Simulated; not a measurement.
# Ta4N5: interstitial Si, part 2 of 3

Aim: put interstitial Si into a supercell of Ta4N5 (I4/m host), relax it, and see where its spin, its levels and any extra charge sit.

DFT PBE, scalar-relativistic, plane waves, PAW. The steps go on from the part before.

## Step 4: The neutral defect

The input, input.yaml:

```yaml
crystal:
  lattice:
    - [3.43627, -3.43627, -6.412429]
    - [-3.436271, 3.436271, -6.412429]
    - [6.872541, 6.872541, -4.274953]
  atoms:
    - { symbol: Ta, position: [0.3445025098, 0.5287727937, 0.2000477494] }
    - { symbol: Ta, position: [0.3458793204, 0.5246293521, 0.6882766478] }
    - { symbol: Ta, position: [0.6785200509, 0.8594222475, 0.1996069542] }
    - { symbol: Ta, position: [0.6801395767, 0.852076463, 0.694335237] }
    - { symbol: Ta, position: [-0.0004425174, 0.19137277, 0.2057333905] }
    - { symbol: Ta, position: [0.0167685729, 0.1915377729, 0.6976095629] }
    - { symbol: Ta, position: [0.6751027948, 0.2763469208, 0.0916487451] }
    - { symbol: Ta, position: [0.6568497594, 0.2768063406, 0.5982770649] }
    - { symbol: Ta, position: [0.9909950872, 0.6136666474, 0.0936298506] }
    - { symbol: Ta, position: [0.997314826, 0.6093626712, 0.5904335679] }
    - { symbol: Ta, position: [0.3283320027, 0.9296742501, 0.0896375889] }
    - { symbol: Ta, position: [0.3355154806, 0.9387464233, 0.5873464663] }
    - { symbol: Ta, position: [0.6685440063, 0.0569319661, 0.4105602266] }
    - { symbol: Ta, position: [0.6758594672, 0.0518273372, 0.9068275807] }
    - { symbol: Ta, position: [0.0108289219, 0.3887462716, 0.4014979026] }
    - { symbol: Ta, position: [-0.0077105529, 0.3892772033, 0.9085683117] }
    - { symbol: Ta, position: [0.3315578953, 0.726854946, 0.4129088786] }
    - { symbol: Ta, position: [0.338345888, 0.7361649074, 0.9108040642] }
    - { symbol: Ta, position: [0.9868080567, 0.8138392941, 0.3059737725] }
    - { symbol: Ta, position: [0.9879264887, 0.8057692033, 0.8006423339] }
    - { symbol: Ta, position: [0.3208751053, 0.1409868809, 0.3120919086] }
    - { symbol: Ta, position: [0.3218954621, 0.1369362714, 0.8006079355] }
    - { symbol: Ta, position: [0.6500398889, 0.4743292468, 0.3029389871] }
    - { symbol: Ta, position: [0.6676023911, 0.4750395419, 0.7946104324] }
    - { symbol: "N", position: [0.4868306269, 0.4844570721, -0.0027950007], spin: 0.2 }
    - { symbol: "N", position: [0.5013405038, 0.5002018785, 0.4964604864] }
    - { symbol: "N", position: [0.8337006239, 0.833037698, 0.0002232879] }
    - { symbol: "N", position: [0.8332772854, 0.8329831284, 0.5000451657] }
    - { symbol: "N", position: [0.1800275744, 0.1811618783, 0.0031982513], spin: 0.2 }
    - { symbol: "N", position: [0.1655385073, 0.1654327981, 0.504064678] }
    - { symbol: "N", position: [0.1564585198, 0.7648120346, 0.107343728] }
    - { symbol: "N", position: [0.1635141307, 0.7649613258, 0.6073542885] }
    - { symbol: "N", position: [0.4781668253, 0.1264571991, 0.0925084337], spin: 0.2 }
    - { symbol: "N", position: [0.5012180836, 0.0910466848, 0.6090935181] }
    - { symbol: "N", position: [0.8286423451, 0.4407165626, 0.1053506873] }
    - { symbol: "N", position: [0.8438147388, 0.4221439577, 0.5989944362] }
    - { symbol: "N", position: [0.5075790677, 0.2903576089, 0.3015655195] }
    - { symbol: "N", position: [0.4804329329, 0.300070515, 0.8273339659], spin: 0.2 }
    - { symbol: "N", position: [0.8391452688, 0.628156427, 0.2985044141] }
    - { symbol: "N", position: [0.8380978795, 0.6263361003, 0.8051379362] }
    - { symbol: "N", position: [0.1771138894, 0.9620028674, 0.2990607942] }
    - { symbol: "N", position: [0.172905529, 0.9537846136, 0.8001763533] }
    - { symbol: "N", position: [0.8278149987, 0.039559659, 0.1962242968] }
    - { symbol: "N", position: [0.8277943488, 0.0376807006, 0.7017447422] }
    - { symbol: "N", position: [0.1868215398, 0.3656583221, 0.1727788482], spin: 0.2 }
    - { symbol: "N", position: [0.1593285941, 0.3755619565, 0.698531737] }
    - { symbol: "N", position: [0.4939392598, 0.7118848949, 0.200038098] }
    - { symbol: "N", position: [0.4897822739, 0.7037339004, 0.7013776625] }
    - { symbol: "N", position: [0.1649843595, 0.5750354086, 0.3918253369] }
    - { symbol: "N", position: [0.1887569186, 0.539423936, 0.9076277311], spin: 0.2 }
    - { symbol: "N", position: [0.5036237207, 0.9006708125, 0.3929262705] }
    - { symbol: "N", position: [0.5101048368, 0.9011045915, 0.8931929268] }
    - { symbol: "N", position: [0.8232671157, 0.243314405, 0.4011758312] }
    - { symbol: "N", position: [0.8381764749, 0.2251549398, 0.8948975222] }
    - { symbol: Si, position: [0.3338736287, 0.3327572281, 1.0001997901], spin: 0.2 }
magnetization:
  spin_polarized: true
basis:
  ecutwfc: 420
  fft_grid_basis: typed
kpoints:
  mp_grid: { grid: [2, 2, 1] }
hamiltonian:
  xc: pbe
  pseudopotentials: { kind: paw }
scf:
  occupations: { method: gaussian, width: 0.05 }
output:
  forces: true
  stress: false
  eigenvalues: true
  bader: true
  write_density: true
  volumetric_format: npy
  populations: true
```

Run with:

```bash
> dft run input.yaml --threads 8 --pin off --max-ram 16384MiB --backend cpu --events-out ev --progress --plain --runs-dir out
```

The log of the run:

```text
Warning: RAYON_NUM_THREADS=8 ignored (pool sized by the plan → 8); use --threads N
[... 10 set-up lines as earlier in the session ...]
Crystal: 55 atoms, lattice volume = 605.741 Å³
Basis set: ecut = 420 eV, 11849 PW (Γ), exchange–correlation on 108×108×144 points (8 copies of the dense FFT grid, shifted against one another)
Bands: 289, of which v1, the nominal top of the filled ones, is band 233 counted from 1 (232 counted from 0)
[... 2 set-up lines as earlier in the session ...]
Magnetic group: BNS 1.1 (UNI 1), of the structure as read, at distance tolerance 8.5e-5 Å
k-points: 4
[... 7 set-up lines as earlier in the session ...]
Initial density: superposition of atomic densities (chi_scale 0.1, normalization cell, long waves kept (reshape's long-wave potential 0.11 eV rms))
Starting moments: Σ|m| = 1.4 μB on 7 of 55 sites
[... 2 set-up lines as earlier in the session ...]
SCF iter   1: F=—  HF=-250572.963967 eV  |F-HF|=—  |Δ(HF+E_count)|=         —  Δρ=3.69e-2 (↑3.69e-2 ↓3.52e-2)  dr2=5.50e1  dr2_m=1.16e-1  M=0.027 μB ∫|m|=0.173 μB  β_m=0.30  ethr=3.10e-3  ⟨swp⟩=6.0  Hψ=8752  notcnv=0  defer=135
Mixer restart at iter 1: flushing history
preconditioner: auto → Resta (q_TF=auto, 2.612 Å⁻¹)  ε∞=7.2  [insulator: Δε(μ)=0.079 eV  Ē_g=9.992 eV  σ=0.050 eV  W_gap=0.73  n_scr=192 (ndim 8)  ℏωp=25.0 eV  f_vac=0.000  D(μ)=7.61/eV (n_scr^D=34)  ε∞_Penn≈7.2]
spin=Collinear: Resta preconditioning applied to the charge; magnetization (m = ρ↑ − ρ↓) channel mixes plain (no charge-response kernel on spin).
SCF iter   2: F=—  HF=-250570.366193 eV  |F-HF|=—  |Δ(HF+E_count)|=    2.60e0  Δρ=2.10e-2 (↑2.08e-2 ↓2.10e-2)  dr2=1.29e1  dr2_m=6.17e-2  M=0.017 μB ∫|m|=0.133 μB  β_m=0.44  ethr=3.10e-3  ⟨swp⟩=3.0  Hψ=3663  notcnv=0  defer=368
[... 9 lines left out ...]
SCF iter  12: F=—  HF=-250585.565665 eV  |F-HF|=—  |Δ(HF+E_count)|=   7.32e-6  Δρ=7.16e-6 (↑7.13e-6 ↓7.16e-6)  dr2=2.60e-6  dr2_m=6.01e-10  M=0.000 μB ∫|m|=0.000 μB  β_m=0.76  ethr=2.64e-9  ⟨swp⟩=2.0  Hψ=3394  notcnv=0  defer=386
SCF iter  13: F=—  HF=-250585.565667 eV  |F-HF|=—  |Δ(HF+E_count)|=   1.52e-6  Δρ=2.14e-6 (↑2.08e-6 ↓2.14e-6)  dr2=2.05e-7  dr2_m=5.26e-11  M=0.000 μB ∫|m|=0.000 μB  β_m=0.80  ethr=5.57e-10  ⟨swp⟩=2.0  Hψ=3394  notcnv=0  defer=386
SCF iter  14: F=-250585.565667 eV  HF=-250585.565667 eV  |F-HF|=1.61e-8  |Δ(HF+E_count)|=   1.74e-7  Δρ=7.98e-7 (↑7.83e-7 ↓7.98e-7)  dr2=3.43e-8  dr2_m=1.67e-12  M=-0.000 μB ∫|m|=0.000 μB  ethr=2.15e-11  ⟨swp⟩=13.6  Hψ=12668  notcnv=0
SCF 1 converged in 14 iterations: F = -250585.565667 eV  dr2 = 3.43e-8
WARN: the starting moments were not kept: the SCF closed with an absolute magnetisation of 4.9e-6 μB, where they sum to 1.4 μB in size (7 sites). That is at most 0.1 of that sum. Measured as dr2_m measures the in/out step, that magnetisation stands 4.4e-13 eV from none, at or under the dr2_threshold of 1.0e-7 eV: it is no larger than a step whose dr2_m would equal this threshold. The system may hold no moment; this SCF shows only that its start led to no more than that. To try another start: raise the starting moments (crystal.atoms[].spin, magnetization.per_species, magnetization.initial_magnetization, or on a non-collinear deck that types none of these the spinor_matrix: blocks that start its atoms; where the total moment is fixed, keep their sum and leave initial_magnetization as it is; typed ones take the place of any that the run laid by itself, positive ones on a crystal's lanthanoids without a Hubbard term where scf.initial_density.shell_occupations: [] is typed) or, if the notice of its spin-set hold's release reads "site moments contracting" or "site moments show no strong build", lengthen the hold (scf.mixing.spin_hold: { on: { confirm: 4 } }). Each may lead to a state that holds a moment. A second SCF, from the converged charge density, with the starting moments and any scf.initial_density.shell_occupations laid on it anew, would have followed, and was not run: the deck does not ask for one (magnetization.retry_lost_moments is false, the default). To let it run, set magnetization.retry_lost_moments: true and run the deck again, where that key's refused combinations let it; where memory then withholds it, that run's warning says so.
SCF converged after 14 iterations
Magnetization: -0.0000 μB (233.0000 up, 233.0000 down)
Absolute magnetization: 0.0000 μB (∫|ρ↑−ρ↓|, with the PAW one-centre terms)
Spin contamination: 0.0000 ħ² per cell (⟨S²⟩ above its minimum at these occupations)
Per-site moments (μB) at R_I (Å): [(7.102574428727886e-9, 0.8822034378725251), (6.476523085299417e-8, 0.8494156156301756), (-4.849373793626526e-8, 0.8677370238113277), (-4.619157264094561e-8, 0.852113931842624), (9.585313023220498e-8, 0.8743596899567598), (-5.302563648362818e-8, 0.8516343624825812), (6.875266455266084e-9, 0.8670866954345562), (-2.724250659033517e-8, 0.8622905046362378), (4.4239498034763936e-8, 0.8428263412910877), (-2.0877362195045587e-9, 0.8574407264425565), (4.4311157650066803e-8, 0.8625263954278344), (-3.5234112170356887e-8, 0.8624125655173028), (-9.801555252671054e-10, 0.857779427638349), (4.833706346876041e-8, 0.842751679929794), (-2.5419679565369742e-8, 0.8621646494093848), (2.2459139848867264e-8, 0.8678448164055423), (-2.96056206816464e-8, 0.8624112045853309), (4.7830470859021994e-8, 0.8625581887916919), (-5.789722477332912e-8, 0.8516926610880098), (-4.775475403321609e-8, 0.8652371804300224), (5.357604912893579e-8, 0.8498876833816731), (1.6784956001342544e-8, 0.8819820015781437), (-4.675178901113147e-8, 0.8512900138009444), (6.910125865050197e-8, 0.8716187855432332), (-1.6285338828411368e-7, 0.8006689553414004), (1.5223686329449703e-8, 0.8494156156301756), (9.177729187948007e-9, 0.842751679929794), (1.3185786886850708e-8, 0.8516926610880098), (-1.7202164474809247e-7, 0.8027464497492485), (1.5692484075586168e-8, 0.8498876833816731), (5.071840274287242e-9, 0.8625263954278344), (1.1920705945680871e-8, 0.8823265310718759), (-1.8948051320355825e-7, 0.7942833963881778), (2.7395976468255922e-8, 0.8842263670965754), (-3.0796988109575917e-9, 0.8670866954345562), (3.677935185547941e-8, 0.8841986697547265), (-1.2862353874022821e-9, 0.8698839683815809), (-1.6736703331948694e-7, 0.7806669515590041), (4.7537286646054054e-8, 0.8800599541491455), (1.241336035647009e-8, 0.8652371804300224), (6.661170605188962e-9, 0.8810704666001078), (3.5952361185737394e-8, 0.8819820015781437), (2.135210248141217e-8, 0.8677370238113277), (4.706093094944991e-8, 0.8803810290092068), (-1.5558238211482956e-7, 0.7802960129787798), (-6.542979868515736e-9, 0.8694728320154385), (2.9039939947209116e-8, 0.880871559465265), (1.070961241501532e-8, 0.8818966522312137), (2.6621716148490925e-8, 0.8839173447598275), (-2.0060931432623574e-7, 0.7968856841178059), (1.239243067121938e-8, 0.8822691913598112), (-3.6915814407646383e-9, 0.8625581887916919), (3.47373540611083e-8, 0.8854163246523225), (-6.3637289849334275e-9, 0.8678448164055423), (1.0735099708261738e-7, 0.7802960129787798)]
Free energy (F): -250585.565667 eV
Harris-Foulkes:  -250585.565667 eV  (|F-HF|=1.61e-8)
Internal energy: -250585.563021 eV  (E = F + TS)
E sigma→0 (E₀):  -250585.564344 eV
Entropy (-TS):   -0.002646 eV (-0.048 meV/atom)
Fermi energy:    18.574493 eV
--- Per-component energies (eV) ---
  E_band       = -1921.437885
  E_kinetic    = 12822.026095
  E_local      = -19011.621519  (includes V_loc(G=0)·N_el)
  E_nonlocal   = 1737.686498
  E_hartree    = 6556.261105
  E_xc         = -7133.788153
  E_vxc        = -7280.652927  (∫ρ·V_xc dr)
  E_paw        = -205858.989863  (= ΣΔE_a)
  E_vpaw       = -3301.407813  (= ΣTr[D̂ρ^β])
  E_aug_tail   = 0.006821  (compensation charges beyond the density's cutoff)
  E_ewald      = -39697.144007
  E_smearing   = -0.002646  (= −TS)
  E_closure    = -0.000000  (closes the sum)
  Σ components = -250585.565667   (vs F -250585.565667, Δ=0.00e0)
--- Forces (eV/Å), atoms counted from 1 ---
  atom   1  Ta    -0.01041113    -0.00810628     0.01585802
  atom   2  Ta     0.00935098     0.02013175    -0.02710958
  atom   3  Ta    -0.02065823     0.00480593    -0.02287772
  atom   4  Ta    -0.00749385    -0.00116830    -0.01085432
  atom   5  Ta    -0.01804423    -0.01411665    -0.00597975
  atom   6  Ta    -0.02574163    -0.00067451     0.01811547
  atom   7  Ta     0.01019091     0.00883994     0.01328642
  atom   8  Ta     0.00904850     0.03163401    -0.01136276
  atom   9  Ta     0.01559712    -0.04706873     0.00572194
  atom  10  Ta     0.00395099    -0.01848704     0.01861771
  atom  11  Ta     0.01230164     0.01172598    -0.00375003
  atom  12  Ta     0.01436784    -0.01982343     0.00639190
  atom  13  Ta     0.00400815     0.01300234    -0.01399616
  atom  14  Ta    -0.02005436     0.04252521    -0.01041028
  atom  15  Ta    -0.01246124    -0.01793426     0.01763962
  atom  16  Ta    -0.02064377     0.00843776    -0.01483241
  atom  17  Ta    -0.00594214     0.03046888    -0.01732875
  atom  18  Ta    -0.00961256    -0.01425825     0.00677449
  atom  19  Ta     0.00282304     0.00558084     0.01757882
  atom  20  Ta     0.01967131    -0.00547979     0.00265378
  atom  21  Ta    -0.00212484    -0.02003641     0.01747487
  atom  22  Ta     0.00162977    -0.00362471    -0.02843493
  atom  23  Ta     0.03246564    -0.00995614    -0.01557768
  atom  24  Ta     0.02413802     0.01919209     0.02898419
  atom  25  N     -0.00599429     0.00476193    -0.03653973
  atom  26  N     -0.00516825    -0.02074609    -0.00022132
  atom  27  N     -0.00275396    -0.00351191     0.00568639
  atom  28  N     -0.00443513     0.00732901    -0.00230657
  atom  29  N      0.01628985    -0.00598472     0.04203554
  atom  30  N     -0.00204109     0.01650281     0.00191488
  atom  31  N     -0.00449873     0.00920194    -0.01033386
  atom  32  N     -0.00777188     0.00064706    -0.00504639
  atom  33  N     -0.00429143     0.00705926    -0.00257100
  atom  34  N     -0.01388822    -0.00897710     0.01243577
  atom  35  N      0.00571727     0.00866662     0.01283130
  atom  36  N     -0.01413410     0.00664055    -0.01912464
  atom  37  N      0.00560863     0.00508456    -0.00686020
  atom  38  N     -0.00363985    -0.01512526    -0.00430779
  atom  39  N     -0.00047258     0.01855844    -0.00039814
  atom  40  N     -0.00203961    -0.00446244     0.00602192
  atom  41  N      0.00755399    -0.00725017     0.00717860
  atom  42  N     -0.00401233     0.00586031    -0.00813601
  atom  43  N      0.00057372    -0.00858314    -0.00622626
  atom  44  N      0.01018719    -0.01389183     0.00127630
  atom  45  N      0.00793430     0.01141970    -0.00009673
  atom  46  N     -0.00171520     0.00031111     0.01228127
  atom  47  N      0.00564782    -0.00500895     0.01555115
  atom  48  N     -0.00967160     0.00513437    -0.00561284
  atom  49  N      0.01670762     0.00206145    -0.01261758
  atom  50  N      0.02226826    -0.00416746    -0.00360984
  atom  51  N      0.00474468     0.00008666     0.00817555
  atom  52  N      0.00284992    -0.01885098     0.01243217
  atom  53  N      0.01070892     0.00077406     0.01261500
  atom  54  N     -0.00671581    -0.01406573    -0.01353951
  atom  55  Si    -0.02990308     0.00490823     0.00053149
  max |Σ_I F_I| component: 7.46e-6 eV/Å
--- Band table (eV; the first three rows and the last of 8) ---
[... 4 lines left out ...]
--- Löwdin populations: 55 sites ---
  site symbol       q [e]    m [muB]
     0     Ta     12.1144     0.0000
     1     Ta     12.0572     0.0000
     2     Ta     12.0271    -0.0000
     3     Ta     12.0401    -0.0000
     4     Ta     12.1206     0.0000
     5     Ta     11.9904    -0.0000
     6     Ta     12.0855     0.0000
     7     Ta     12.0520    -0.0000
     8     Ta     12.0294     0.0000
     9     Ta     12.0348    -0.0000
    10     Ta     12.0675     0.0000
    11     Ta     12.0283    -0.0000
    12     Ta     12.0331    -0.0000
    13     Ta     12.0280     0.0000
    14     Ta     12.0549    -0.0000
    15     Ta     12.0879     0.0000
    16     Ta     12.0286    -0.0000
    17     Ta     12.0666     0.0000
    18     Ta     12.0352    -0.0000
    19     Ta     12.0298    -0.0000
    20     Ta     12.0597     0.0000
    21     Ta     12.1121     0.0000
    22     Ta     11.9925    -0.0000
    23     Ta     12.1216     0.0000
    24      N      5.7601    -0.0000
    25      N      5.6539     0.0000
    26      N      5.6517     0.0000
    27      N      5.6535     0.0000
    28      N      5.7591    -0.0000
    29      N      5.6542     0.0000
    30      N      5.7154     0.0000
    31      N      5.7127     0.0000
    32      N      5.8464    -0.0000
    33      N      5.7330     0.0000
    34      N      5.7162    -0.0000
    35      N      5.7291     0.0000
    36      N      5.7279    -0.0000
    37      N      5.7992    -0.0000
    38      N      5.7207     0.0000
    39      N      5.6935     0.0000
    40      N      5.7482     0.0000
    41      N      5.7300     0.0000
    42      N      5.6986     0.0000
    43      N      5.7209     0.0000
    44      N      5.7965    -0.0000
    45      N      5.7268    -0.0000
    46      N      5.7283     0.0000
    47      N      5.7487     0.0000
    48      N      5.7342     0.0000
    49      N      5.8459    -0.0000
    50      N      5.7125     0.0000
    51      N      5.7154    -0.0000
    52      N      5.7271     0.0000
    53      N      5.7165    -0.0000
    54     Si      2.7975     0.0000
  spilling = 0.004354 (of n_electrons = 466.000000)
--- Bader charges: 55 sites ---
  site symbol  charge [e]  shift [e]    m [muB]
     0     Ta      1.9413     0.0005     0.0000
     1     Ta      2.0199     0.0004     0.0000
     2     Ta      2.0645     0.0006     0.0000
     3     Ta      2.0602     0.0004     0.0000
     4     Ta      1.9337     0.0007     0.0000
     5     Ta      2.1412     0.0008     0.0000
     6     Ta      1.9942     0.0001     0.0000
     7     Ta      2.0050     0.0002     0.0000
     8     Ta      2.1114     0.0010     0.0000
     9     Ta      2.0688     0.0003     0.0000
    10     Ta      2.0057     0.0001     0.0000
    11     Ta      2.0746     0.0005     0.0000
    12     Ta      2.0725     0.0003     0.0000
    13     Ta      2.1123     0.0010     0.0000
    14     Ta      1.9980     0.0003     0.0000
    15     Ta      1.9908     0.0001     0.0000
    16     Ta      2.0750     0.0005     0.0000
    17     Ta      2.0061     0.0001     0.0000
    18     Ta      2.0692     0.0005     0.0000
    19     Ta      2.0617     0.0006     0.0000
    20     Ta      2.0151     0.0003     0.0000
    21     Ta      1.9440     0.0005     0.0000
    22     Ta      2.1376     0.0008     0.0000
    23     Ta      1.9333     0.0006     0.0000
    24      N     -1.8505     0.0026     0.0000
    25      N     -1.5970     0.0025     0.0000
    26      N     -1.5906     0.0023     0.0000
    27      N     -1.6132     0.0025     0.0000
    28      N     -1.8487     0.0025     0.0000
    29      N     -1.5956     0.0025     0.0000
    30      N     -1.7022     0.0004     0.0000
    31      N     -1.7090     0.0004     0.0000
    32      N     -1.8979     0.0047     0.0000
    33      N     -1.7132     0.0002     0.0000
    34      N     -1.7078     0.0001     0.0000
    35      N     -1.7029     0.0000     0.0000
    36      N     -1.7035     0.0001     0.0000
    37      N     -1.9146     0.0047     0.0000
    38      N     -1.6787     0.0001     0.0000
    39      N     -1.7154     0.0005     0.0000
    40      N     -1.6988     0.0002     0.0000
    41      N     -1.7113     0.0001     0.0000
    42      N     -1.7163     0.0004     0.0000
    43      N     -1.6789     0.0001     0.0000
    44      N     -1.9144     0.0047     0.0000
    45      N     -1.7028     0.0001     0.0000
    46      N     -1.7121     0.0001     0.0000
    47      N     -1.6986     0.0002     0.0000
    48      N     -1.7131     0.0002     0.0000
    49      N     -1.8955     0.0047     0.0000
    50      N     -1.7085     0.0004     0.0000
    51      N     -1.7014     0.0004     0.0000
    52      N     -1.7030     0.0000     0.0000
    53      N     -1.7083     0.0001     0.0000
    54     Si      2.9677     0.0168     0.0000
  estimated error of the sums over rays = 9.2e-4 e
```

Run time: 2.4 min. Hardware: 8 threads of Arm Neoverse V1, shared host; peak memory 5.2 GiB.

Density of the defect cell less that of the perfect one in a lattice plane of the grid's cell (edges 8.05 and 10.62 Å, at 0.328 of the third edge), which holds Ta and Si.

Ten even steps from '0' (-0.80 e/Å³) to '9' (0.80 e/Å³):
```
444566667652158755
543456666653065955
553135555554326755
583524554444445555
568644443224444554
455555555553455544
444555556766555554
344445555565555655
444445555555555565
445555555555555555
555555554444456555
566555554444455555
566765555444445555
445555555555544455
442224445686555555
444445542538555554
245555654135555763
035666765444455956
125666676544455695
445666566554455555
```
Columns run along the first of these edges and rows up along the second, over one cell in 18 and 20 even steps from the bottom left corner. Atoms in the plane (fractional): Ta at (0.53, 0.20), Ta at (0.52, 0.69), Ta at (0.93, 0.09), Ta at (0.94, 0.59), Ta at (0.73, 0.41), Ta at (0.74, 0.91), Ta at (0.14, 0.31), Ta at (0.14, 0.80), Si at (0.33, 0.00).

(Continued in part 3 of 3.)
